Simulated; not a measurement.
# CH7NOSi2: one molecule under many settings

How do the results and run time of CH7NOSi2 respond when the settings are drawn wide?

Program: an electronic-structure code, Gaussian basis. Level of theory: the settings change from run to run. These are calculated values, not measurements.

### Step 1. The molecule

The structure was relaxed beforehand with PBE0-D4 in a triple-zeta def2 set.

12 atoms, charge 0, spin multiplicity 1.

Atoms are counted from 1 here; the program's logs count them from 0.

Bond lengths: O1–C2 1.420 Å, O1–H6 0.960 Å, C2–Si3 1.906 Å, C2–Si5 1.912 Å, C2–H7 1.099 Å, Si3–N4 1.733 Å, Si3–H8 1.491 Å, Si3–H9 1.488 Å, N4–Si5 1.729 Å, N4–H10 1.004 Å, Si5–H11 1.491 Å, Si5–H12 1.492 Å. Angles: C2–O1–H6 108.6°, O1–C2–Si3 114.0°, O1–C2–Si5 119.7°, O1–C2–H7 112.0°, Si3–C2–Si5 85.6°, Si3–C2–H7 110.7°, Si5–C2–H7 112.2°, C2–Si3–N4 88.6°, C2–Si3–H8 116.4°, C2–Si3–H9 113.5°, N4–Si3–H8 113.8°, N4–Si3–H9 115.8°, H8–Si3–H9 108.0°, Si3–N4–Si5 97.0°, Si3–N4–H10 131.4°, Si5–N4–H10 131.6°, C2–Si5–N4 88.5°, C2–Si5–H11 113.0° and more.

### Step 2. BLYP/def2-mTZVPP

Set apart from the defaults: D3(BJ) with three-body dispersion, the search for lower states set to light.

in.yaml

```yaml
crystal:
  periodic: [false, false, false]
  atoms:
    - {symbol: O, position_ang: [-0.986621, 1.871728, -0.108615]}
    - {symbol: C, position_ang: [-0.867331, 0.464107, 0.036011]}
    - {symbol: Si, position_ang: [0.397700, -0.074739, 1.356165]}
    - {symbol: N, position_ang: [1.188637, -1.030409, 0.145668]}
    - {symbol: Si, position_ang: [0.213762, -0.526109, -1.190809]}
    - {symbol: H, position_ang: [-1.489833, 2.056930, -0.905054]}
    - {symbol: H, position_ang: [-1.840220, -0.015422, 0.211987]}
    - {symbol: H, position_ang: [-0.134852, -0.870261, 2.498834]}
    - {symbol: H, position_ang: [1.193153, 1.053280, 1.910946]}
    - {symbol: H, position_ang: [1.958968, -1.672197, 0.204166]}
    - {symbol: H, position_ang: [0.884877, 0.338324, -2.203694]}
    - {symbol: H, position_ang: [-0.441339, -1.650230, -1.921603]}
basis:
  gaussian: {orbitals: def2-mTZVPP}
hamiltonian: {xc: {name: BLYP}, dispersion: d3bjatm}
scf: {lower_state_search: light}
```

The run is started by

```bash
dft run in.yaml --threads 4 --pin off --events-out ev --progress --plain --max-ram 10444MiB
```

What it wrote:

```text
Functional definition: BLYP
  name "BLYP"
  cite "Becke, Phys. Rev. A 38, 3098 (1988) doi:10.1103/PhysRevA.38.3098"
  cite "Lee, Yang & Parr, Phys. Rev. B 37, 785 (1988) doi:10.1103/PhysRevB.37.785"
  parameter beta = 0.0042
  parameter a = 0.04918
  parameter b = 0.132
  parameter c = 0.2533
  parameter d = 0.349
  exchange = b88_x(beta = beta)
  correlation = lyp_c(a = a, b = b, c = c, d = d)
1383 factors; their error is unknown
mean field evaluation 1: about -20425.6418 eV, gradient 9.7e1 eV
mean field evaluation 2: about -20344.6679 eV, gradient 2.0e2 eV
mean field evaluation 4: about -20443.0848 eV, gradient 2.2e1 eV
mean field evaluation 8: about -20443.9200 eV, gradient 1.6e-1 eV
mean field evaluation 16: about -20443.8980 eV, gradient 3.2e-4 eV
mean field -20443.89801878 eV, -751.2993948184 hartree, gradient 1.8e-5 eV, S^2 0.000000; 0 other end points of the search recorded, 0 dependent functions left out
reference -20443.89840001 eV, -751.2994088282 hartree; 28, 28 occupied and 128, 128 virtual orbitals, 1383 factors
Total energy: -20444.55154397 eV, -751.3234114263 hartree
```

Run time: 1.4 s. Hardware: 4 threads of Arm Neoverse V2, shared host.

### Step 3. revPBE/cc-pVTZ-DK

This run has multiplicity 3, D3(BJ) with three-body dispersion, high accuracy.

Changes to in.yaml since step 2:

```diff
@@ -16,4 +16,5 @@
 basis:
-  gaussian: {orbitals: def2-mTZVPP}
-hamiltonian: {xc: {name: BLYP}, dispersion: d3bjatm}
-scf: {lower_state_search: light}
+  gaussian: {orbitals: cc-pVTZ-DK}
+magnetization: {spin_polarized: true, initial_magnetization: 2}
+hamiltonian: {xc: {name: revPBE}, dispersion: d3bjatm}
+accuracy: high
```

The command is unchanged.

What it wrote (excerpt; [...] marks lines left out):

```text
Functional definition: revPBE
  name "revPBE"
  cite "Zhang & Yang, Phys. Rev. Lett. 80, 890 (1998) doi:10.1103/PhysRevLett.80.890"
  cite "Perdew, Burke & Ernzerhof, Phys. Rev. Lett. 77, 3865 (1996) doi:10.1103/PhysRevLett.77.3865"
[...]
4598 factors; integrals over basis functions are off by at most 3.6e-9 eV
[...]
mean field -20472.41015335 eV, -752.3471964376 hartree, gradient 2.3e-8 eV, S^2 2.003983; 6 other end points of the search recorded, 0 dependent functions left out
reference -20472.41015942 eV, -752.3471966609 hartree; 29, 27 occupied and 227, 229 virtual orbitals, 4598 factors
Total energy: -20473.13278855 eV, -752.3737527915 hartree
Relativity: scalar
```

Wall time 41 s (4 threads of Arm Neoverse V2, shared host); peak memory 2.1 GiB.

⟨S²⟩ 2.004.

### Step 4. revPBE0/6-31++G**

Options: unrestricted orbitals, atoms shaken by 0.15 Å.

in.yaml

```yaml
crystal:
  periodic: [false, false, false]
  atoms:
    - {symbol: O, position_ang: [-0.860523, 2.271665, -0.037409]}
    - {symbol: C, position_ang: [-1.104097, 0.501534, -0.172827]}
    - {symbol: Si, position_ang: [0.381984, -0.316877, 1.403012]}
    - {symbol: N, position_ang: [1.296503, -0.813757, 0.129197]}
    - {symbol: Si, position_ang: [0.362903, -0.678091, -1.322917]}
    - {symbol: H, position_ang: [-1.428223, 1.748491, -0.794436]}
    - {symbol: H, position_ang: [-1.632547, 0.108183, 0.349615]}
    - {symbol: H, position_ang: [-0.246033, -1.002911, 2.661058]}
    - {symbol: H, position_ang: [1.359089, 0.878216, 1.873251]}
    - {symbol: H, position_ang: [2.080361, -1.722000, 0.436918]}
    - {symbol: H, position_ang: [0.885099, 0.348910, -2.359262]}
    - {symbol: H, position_ang: [-0.596840, -1.692228, -1.866491]}
basis:
  gaussian: {orbitals: "6-31++G**"}
magnetization: {spin_polarized: true, initial_magnetization: 0}
hamiltonian: {xc: {name: revPBE0}}
```

Same command.

What it wrote (excerpt; [...] marks lines left out):

```text
Functional definition: revPBE0
  name "revPBE0"
  cite "Zhang & Yang, Phys. Rev. Lett. 80, 890 (1998) doi:10.1103/PhysRevLett.80.890"
  cite "Adamo & Barone, J. Chem. Phys. 110, 6158 (1999) doi:10.1063/1.478522"
  cite "Perdew, Burke & Ernzerhof, Phys. Rev. Lett. 77, 3865 (1996) doi:10.1103/PhysRevLett.77.3865"
[...]
1479 factors; their error is unknown
[...]
mean field -20429.83598390 eV, -750.7826245682 hartree, gradient 1.2e-5 eV, S^2 0.000000; 0 other end points of the search recorded, 0 dependent functions left out
reference -20429.83608658 eV, -750.7826283417 hartree; 28, 28 occupied and 117, 117 virtual orbitals, 1479 factors
Total energy: -20429.83608658 eV, -750.7826283417 hartree
```

It took 4.3 s on 4 threads of Arm Neoverse V2, shared host; peak memory 0.53 GiB.

⟨S²⟩ 0.000.

### Step 5. r2SCAN50/def2-TZVP

Set apart from the defaults: D4 dispersion.

in.yaml

```yaml
crystal:
  periodic: [false, false, false]
  atoms:
    - {symbol: O, position_ang: [-0.986621, 1.871728, -0.108615]}
    - {symbol: C, position_ang: [-0.867331, 0.464107, 0.036011]}
    - {symbol: Si, position_ang: [0.397700, -0.074739, 1.356165]}
    - {symbol: N, position_ang: [1.188637, -1.030409, 0.145668]}
    - {symbol: Si, position_ang: [0.213762, -0.526109, -1.190809]}
    - {symbol: H, position_ang: [-1.489833, 2.056930, -0.905054]}
    - {symbol: H, position_ang: [-1.840220, -0.015422, 0.211987]}
    - {symbol: H, position_ang: [-0.134852, -0.870261, 2.498834]}
    - {symbol: H, position_ang: [1.193153, 1.053280, 1.910946]}
    - {symbol: H, position_ang: [1.958968, -1.672197, 0.204166]}
    - {symbol: H, position_ang: [0.884877, 0.338324, -2.203694]}
    - {symbol: H, position_ang: [-0.441339, -1.650230, -1.921603]}
basis:
  gaussian: {orbitals: def2-TZVP}
hamiltonian: {xc: {name: r2SCAN50}, dispersion: d4}
output: {forces: true}
```

The command is unchanged.

What it wrote (excerpt; [...] marks lines left out):

```text
Functional definition: r2SCAN50
  name "r2SCAN50"
  cite "Bursch, Neugebauer, Ehlert & Grimme, J. Chem. Phys. 156, 134105 (2022) doi:10.1063/5.0086040"
  cite "Furness, Kaplan, Ning, Perdew & Sun, J. Phys. Chem. Lett. 11, 8208 (2020) doi:10.1021/acs.jpclett.0c02405"
  cite "Furness, Kaplan, Ning, Perdew & Sun, J. Phys. Chem. Lett. 11, 9248 (2020) doi:10.1021/acs.jpclett.0c03077"
  parent r2scan
[...]
1431 factors; their error is unknown
[...]
mean field -20440.92767940 eV, -751.1902368594 hartree, gradient 2.4e-5 eV, S^2 0.000000; 0 other end points of the search recorded, 0 dependent functions left out
[...]
reference -20440.92768783 eV, -751.1902371695 hartree; 28, 28 occupied and 181, 181 virtual orbitals, 1431 factors
Total energy: -20441.02352817 eV, -751.1937592367 hartree
Atom 0 at    -0.986621     1.871728    -0.108615 Å, force    -0.308526    -0.386899    -0.504384 eV/Å
[...]
Atom 2 at     0.397700    -0.074739     1.356165 Å, force     0.063900    -0.080638    -0.172792 eV/Å
Atom 3 at     1.188637    -1.030409     0.145668 Å, force    -0.069004     0.050437    -0.011022 eV/Å
Atom 4 at     0.213762    -0.526109    -1.190809 Å, force     0.098835    -0.007547     0.197560 eV/Å
Atom 5 at    -1.489833     2.056930    -0.905054 Å, force     0.342084    -0.109309     0.538141 eV/Å
Atom 6 at    -1.840220    -0.015422     0.211987 Å, force     0.281488     0.169997    -0.053208 eV/Å
Atom 7 at    -0.134852    -0.870261     2.498834 Å, force     0.082510     0.125249    -0.186768 eV/Å
Atom 8 at     1.193153     1.053280     1.910946 Å, force    -0.126252    -0.184812    -0.096129 eV/Å
Atom 9 at     1.958968    -1.672197     0.204166 Å, force    -0.351394     0.293844    -0.028892 eV/Å
Atom 10 at     0.884877     0.338324    -2.203694 Å, force    -0.103441    -0.141489     0.163760 eV/Å
Atom 11 at    -0.441339    -1.650230    -1.921603 Å, force     0.099629     0.185815     0.122391 eV/Å
Dipole moment:    -0.028859    -0.277402    -0.191691 e Å
```

Wall time 6.5 s (4 threads of Arm Neoverse V2, shared host); peak memory 0.61 GiB.

Largest force 0.707 eV/Å, dipole 1.63 D.

### Step 6. r2SCANh/def2-mTZVP

Options: unrestricted orbitals, atoms shaken by 0.15 Å.

in.yaml

```yaml
crystal:
  periodic: [false, false, false]
  atoms:
    - {symbol: O, position_ang: [-0.886675, 2.003171, -0.153397]}
    - {symbol: C, position_ang: [-1.027496, 0.254956, 0.373611]}
    - {symbol: Si, position_ang: [0.264576, 0.032072, 1.613017]}
    - {symbol: N, position_ang: [0.985578, -1.134307, 0.161913]}
    - {symbol: Si, position_ang: [0.114929, -0.687156, -1.255018]}
    - {symbol: H, position_ang: [-1.341182, 2.081270, -0.929735]}
    - {symbol: H, position_ang: [-2.023486, 0.193290, 0.272748]}
    - {symbol: H, position_ang: [-0.293942, -1.016550, 2.220841]}
    - {symbol: H, position_ang: [1.329209, 0.951970, 1.968243]}
    - {symbol: H, position_ang: [1.677676, -1.633989, 0.014522]}
    - {symbol: H, position_ang: [1.139823, 0.207768, -2.213369]}
    - {symbol: H, position_ang: [-0.656604, -1.636237, -2.118090]}
basis:
  gaussian: {orbitals: def2-mTZVP}
magnetization: {spin_polarized: true, initial_magnetization: 0}
hamiltonian: {xc: {name: r2SCANh}}
output: {forces: true}
```

The command is unchanged.

What it wrote (excerpt; [...] marks lines left out):

```text
Functional definition: r2SCANh
  name "r2SCANh"
  cite "Bursch, Neugebauer, Ehlert & Grimme, J. Chem. Phys. 156, 134105 (2022) doi:10.1063/5.0086040"
  cite "Furness, Kaplan, Ning, Perdew & Sun, J. Phys. Chem. Lett. 11, 8208 (2020) doi:10.1021/acs.jpclett.0c02405"
  cite "Furness, Kaplan, Ning, Perdew & Sun, J. Phys. Chem. Lett. 11, 9248 (2020) doi:10.1021/acs.jpclett.0c03077"
  parent r2scan
[...]
1157 factors; integrals over basis functions are off by at most 1.0e-3 eV
[...]
mean field -20436.01463239 eV, -751.0096857120 hartree, gradient 2.6e-5 eV, S^2 0.000000; 0 other end points of the search recorded, 0 dependent functions left out
[...]
reference -20436.01464727 eV, -751.0096862588 hartree; 28, 28 occupied and 99, 99 virtual orbitals, 1157 factors
Total energy: -20436.01464727 eV, -751.0096862588 hartree
[...]
Atom 2 at     0.264576     0.032072     1.613017 Å, force     2.329950    -1.499855    -5.314938 eV/Å
Atom 3 at     0.985578    -1.134307     0.161913 Å, force    -8.372781     6.397422     2.096115 eV/Å
Atom 4 at     0.114929    -0.687156    -1.255018 Å, force     0.253261     2.396429     2.244463 eV/Å
Atom 5 at    -1.341182     2.081270    -0.929735 Å, force    -2.081563    -0.119865    -3.433025 eV/Å
Atom 6 at    -2.023486     0.193290     0.272748 Å, force    -3.575456    -0.555192     0.662321 eV/Å
Atom 7 at    -0.293942    -1.016550     2.220841 Å, force    -1.036152    -2.375933     3.346217 eV/Å
Atom 8 at     1.329209     0.951970     1.968243 Å, force    -0.101405     0.507038     0.637225 eV/Å
Atom 9 at     1.677676    -1.633989     0.014522 Å, force     8.987417    -5.969325    -0.650077 eV/Å
Atom 10 at     1.139823     0.207768    -2.213369 Å, force    -1.693933    -0.936955     0.840006 eV/Å
Atom 11 at    -0.656604    -1.636237    -2.118090 Å, force     0.079392     0.018061     0.151308 eV/Å
Dipole moment:    -0.041308    -0.299726     0.183047 e Å
```

Wall time 6 s (4 threads of Arm Neoverse V2, shared host); peak memory 0.45 GiB.

Largest force 10.809 eV/Å, dipole 1.70 D, ⟨S²⟩ 0.000.

(Part 1 of 2 ends here.)
